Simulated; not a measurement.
**CH₅Al₂N: inputs that go wrong**

Aim: try 3 inputs for CH₅Al₂N as typed, read how each ends, and find what has to change.

Program: an electronic-structure code, Gaussian basis. Level of theory: the settings change from run to run. These are calculated values, not measurements.

## (1) The relaxed structure

An earlier PBE0-D4 in a triple-zeta def2 set relaxation fixed the geometry.

9 atoms, charge 0, spin multiplicity 1.

Atoms are counted from 1 here; the program's logs count them from 0.

Bond lengths: Al1–C2 2.083 Å, Al1–Al4 2.591 Å, Al1–H5 1.598 Å, Al1–H6 1.598 Å, C2–N3 1.297 Å, C2–H7 1.100 Å, N3–Al4 1.963 Å, N3–H8 1.019 Å, Al4–H9 1.607 Å. Angles: C2–Al1–Al4 67.3°, C2–Al1–H5 110.4°, C2–Al1–H6 110.5°, Al4–Al1–H5 117.6°, Al4–Al1–H6 117.7°, H5–Al1–H6 120.1°, Al1–C2–N3 111.8°, Al1–C2–H7 132.5°, N3–C2–H7 115.7°, C2–N3–Al4 105.4°, C2–N3–H8 118.5°, Al4–N3–H8 136.1°, Al1–Al4–N3 75.5°, Al1–Al4–H9 176.5°, N3–Al4–H9 108.0°.

## (2) Attempt 1

File in.yaml:

```yaml
crystal:
  periodic: [false, false, false]
  atoms:
    - {symbol: Al, position_ang: [-1.091215, 1.104361, 0.239865]}
    - {symbol: C, position_ang: [0.844885, 0.538722, -0.282163]}
    - {symbol: N, position_ang: [0.998537, -0.748183, -0.238149]}
    - {symbol: Al, position_ang: [-1.556397, 1.707889, -1.026713]}
    - {symbol: H, position_ang: [-1.856397, 1.707889, -1.026713]}
    - {symbol: H, position_ang: [-1.088169, 1.896875, 1.627576]}
    - {symbol: H, position_ang: [1.732298, 1.115813, -0.579485]}
    - {symbol: H, position_ang: [1.910082, -1.136758, -0.476411]}
    - {symbol: H, position_ang: [-0.619216, -3.062632, 0.398704]}
basis:
  gaussian: {orbitals: 6-31G}
hamiltonian: {xc: {name: rPW86-PBE}, dispersion: d3bjatm}
output: {forces: true}
```

The run is started by

```
dft run in.yaml --threads 2 --pin off --events-out ev --progress --plain --max-ram 4352MiB
```

What it wrote (excerpt; [...] marks lines left out):

```text
Functional definition: rPW86-PBE
  name "rPW86-PBE"
  cite "Murray, Lee & Langreth, J. Chem. Theory Comput. 5, 2754 (2009) doi:10.1021/ct900365q"
  cite "Perdew, Burke & Ernzerhof, Phys. Rev. Lett. 77, 3865 (1996) doi:10.1103/PhysRevLett.77.3865"
  parent pbe
[...]
701 factors; integrals over basis functions are off by at most 2.4e-4 eV
[...]
mean field -15638.61845930 eV, -574.7086281429 hartree, gradient 7.3e-5 eV, S^2 0.000000; 6 other end points of the search recorded, 0 dependent functions left out
[...]
reference -15638.61857527 eV, -574.7086324047 hartree; 22, 22 occupied and 32, 32 virtual orbitals, 701 factors
Total energy: -15638.81847360 eV, -574.7159785329 hartree
Atom 0 at    -1.091215     1.104361     0.239865 Å, force    14.746834   -17.007359    36.625282 eV/Å
Atom 1 at     0.844885     0.538722    -0.282163 Å, force     1.125778    -2.547079    -0.088684 eV/Å
Atom 2 at     0.998537    -0.748183    -0.238149 Å, force    -1.136099     1.237589    -0.351412 eV/Å
Atom 3 at    -1.556397     1.707889    -1.026713 Å, force  1065.227538    15.631514   -32.564151 eV/Å
Atom 4 at    -1.856397     1.707889    -1.026713 Å, force -1079.887600     1.758853    -4.160315 eV/Å
Atom 5 at    -1.088169     1.896875     1.627576 Å, force    -0.203081     0.082223     0.238142 eV/Å
Atom 6 at     1.732298     1.115813    -0.579485 Å, force    -0.531147     0.996927     0.128191 eV/Å
Atom 7 at     1.910082    -1.136758    -0.476411 Å, force     0.519380    -0.422294     0.180663 eV/Å
Atom 8 at    -0.619216    -3.062632     0.398704 Å, force     0.138396     0.269625    -0.007715 eV/Å
Dipole moment:     0.579317     0.264082    -0.206019 e Å
```

Wall time 10 s (2 threads of Arm Neoverse V1, shared host).

What is wrong: It ended without an error, which proves nothing about the input. One atom was put on top of another. The shortest distance is 0.30 Å (Al4–H5), against 1.02 Å in the relaxed molecule. Its energy is no property of the relaxed molecule. Fix: restore the atom's position.

## (3) Attempt 2

File in.yaml:

```yaml
crystal:
  periodic: [false, false, false]
  atoms:
    - {symbol: Al, position_ang: [-0.763851, 0.773052, 0.143919]}
    - {symbol: C, position_ang: [0.591420, 0.323233, -0.169298]}
    - {symbol: N, position_ang: [0.599122, -0.448910, -0.142889]}
    - {symbol: Al, position_ang: [-0.445443, -1.023601, 0.223702]}
    - {symbol: H, position_ang: [-1.113838, 1.024734, -0.718699]}
    - {symbol: H, position_ang: [-0.761718, 1.138125, 1.139303]}
    - {symbol: H, position_ang: [1.039379, 0.781069, -0.347691]}
    - {symbol: H, position_ang: [1.146049, -0.682055, -0.285847]}
    - {symbol: H, position_ang: [-0.433452, -2.143843, 0.279093]}
basis:
  gaussian: {orbitals: def2-TZVP, point_charges: [{charge: 1.00, position_ang: [6.559, -0.761, -0.328]}]}
hamiltonian: {xc: {name: RPBE}, pseudopotentials: {relativity: scalar}}
scf: {lower_state_search: full}
output: {forces: true}
```

Same command.

What it wrote (excerpt; [...] marks lines left out):

```text
Functional definition: RPBE
  name "RPBE"
  cite "Hammer, Hansen & Nørskov, Phys. Rev. B 59, 7413 (1999) doi:10.1103/PhysRevB.59.7413"
  cite "Perdew, Burke & Ernzerhof, Phys. Rev. Lett. 77, 3865 (1996) doi:10.1103/PhysRevLett.77.3865"
[...]
1073 factors; their error is unknown
[...]
mean field -15737.96111665 eV, -578.3594034636 hartree, gradient 4.8e-5 eV, S^2 0.000000; 2 other end points of the search recorded, 0 dependent functions left out
[...]
reference -15737.96115968 eV, -578.3594050449 hartree; 22, 22 occupied and 144, 144 virtual orbitals, 1073 factors
Total energy: -15737.96115968 eV, -578.3594050449 hartree
Relativity: scalar
Atom 0 at    -0.763851     0.773052     0.143919 Å, force   -15.650958     5.960076    14.493881 eV/Å
Atom 1 at     0.591420     0.323233    -0.169298 Å, force   -25.153067   155.511746     5.103023 eV/Å
Atom 2 at     0.599122    -0.448910    -0.142889 Å, force   -10.340489  -147.358730     6.308263 eV/Å
Atom 3 at    -0.445443    -1.023601     0.223702 Å, force   -46.218240   -20.477231    16.197699 eV/Å
Atom 4 at    -1.113838     1.024734    -0.718699 Å, force   -12.582379     9.525795   -30.605939 eV/Å
Atom 5 at    -0.761718     1.138125     1.139303 Å, force    -0.119922     8.781226    21.458993 eV/Å
Atom 6 at     1.039379     0.781069    -0.347691 Å, force    40.234205    39.541337   -15.376978 eV/Å
Atom 7 at     1.146049    -0.682055    -0.285847 Å, force    68.959727   -33.556203   -18.589279 eV/Å
Atom 8 at    -0.433452    -2.143843     0.279093 Å, force     0.774775   -17.925102     1.009845 eV/Å
Dipole moment:     0.844086    -0.274094    -0.204525 e Å
```

It took 7.5 s on 2 threads of Arm Neoverse V1, shared host; peak memory 0.26 GiB.

What is wrong: The run converged, but a converged run isn't a right one. The geometry is squeezed well below its size. The shortest distance is 0.61 Å (N3–H8), against 1.02 Å in the relaxed molecule. Its energy is no property of the relaxed molecule. To mend it, use the relaxed coordinates, and remove the point charge.

## (4) Attempt 3

File in.yaml:

```yaml
crystal:
  periodic: [false, false, false]
  atoms:
    - {symbol: Al, position_ang: [-1.091215, 1.104361, 0.239865]}
    - {symbol: C, position_ang: [0.844885, 0.538722, -0.282163]}
    - {symbol: N, position_ang: [0.998537, -0.748183, -0.238149]}
    - {symbol: Al, position_ang: [-0.742405, -1.462287, 0.319575]}
    - {symbol: H, position_ang: [-1.856397, 1.707889, -1.026713]}
    - {symbol: H, position_ang: [-1.088169, 1.896875, 1.627576]}
    - {symbol: H, position_ang: [1.732298, 1.115813, -0.579485]}
    - {symbol: H, position_ang: [1.910082, -1.136758, -0.476411]}
    - {symbol: H, position_ang: [-0.619216, -3.062632, 0.398704]}
basis:
  gaussian: {orbitals: aug-cc-pVTZ, final_grid: {core_spheres: 1, valence_spheres: 1, degree: 1}}
hamiltonian: {xc: {name: r2SCAN}}
accuracy: high
output: {forces: true}
```

Same command.

What it wrote (excerpt; [...] marks lines left out):

```text
Functional definition: r2SCAN
  name "r2SCAN"
  cite "Furness, Kaplan, Ning, Perdew & Sun, J. Phys. Chem. Lett. 11, 8208 (2020) doi:10.1021/acs.jpclett.0c02405"
  cite "Furness, Kaplan, Ning, Perdew & Sun, J. Phys. Chem. Lett. 11, 9248 (2020) doi:10.1021/acs.jpclett.0c03077"
  parent r2scan
[...]
4660 factors; integrals over basis functions are off by at most 3.8e-9 eV
[...]
mean field -16469.33928301 eV, -605.2370553314 hartree, gradient 2.4e-8 eV, S^2 0.000000; 0 other end points of the search recorded, 0 dependent functions left out
[...]
reference -16469.33928425 eV, -605.2370553769 hartree; 22, 22 occupied and 285, 285 virtual orbitals, 4660 factors
Total energy: -16469.33928425 eV, -605.2370553769 hartree
Atom 0 at    -1.091215     1.104361     0.239865 Å, force   162.938311    -8.793474   -46.691111 eV/Å
Atom 1 at     0.844885     0.538722    -0.282163 Å, force  -125.803232  -175.906623    44.389625 eV/Å
Atom 2 at     0.998537    -0.748183    -0.238149 Å, force    24.740849   181.345608   -15.655393 eV/Å
Atom 3 at    -0.742405    -1.462287     0.319575 Å, force    37.226713    86.560012   -17.758498 eV/Å
Atom 4 at    -1.856397     1.707889    -1.026713 Å, force   -15.954265   -23.068235   -19.739391 eV/Å
Atom 5 at    -1.088169     1.896875     1.627576 Å, force    -1.815326   -20.323394    29.040979 eV/Å
Atom 6 at     1.732298     1.115813    -0.579485 Å, force   -51.471653   -48.866030    18.636276 eV/Å
Atom 7 at     1.910082    -1.136758    -0.476411 Å, force   -27.544431    14.640518     6.927055 eV/Å
Atom 8 at    -0.619216    -3.062632     0.398704 Å, force    -2.316965    -5.588382     0.850458 eV/Å
Dipole moment:     2.921540    -2.306881    -0.686209 e Å
```

Wall time 59 s (2 threads of Arm Neoverse V1, shared host); peak memory 2.7 GiB.

Diagnosis: It ended without an error, which proves nothing about the input. The integration grid is far too coarse. Its energy carries the error of the grid. To mend it, drop final_grid and take the default grid.

## (5) How the tries ended

| attempt | level | ended | cause | time |
| --- | --- | --- | --- | --- |
| 1 | rPW86-PBE/6-31G | converged | one atom was put on top of another | 10 s |
| 2 | RPBE/def2-TZVP | converged | the geometry is squeezed well below its size | 7.5 s |
| 3 | r2SCAN/aug-cc-pVTZ | converged | the integration grid is far too coarse | 59 s |

3 converged. The dangerous case is the input that converges on a wrong geometry, charge, spin, basis or grid: often only a look at the input shows it.
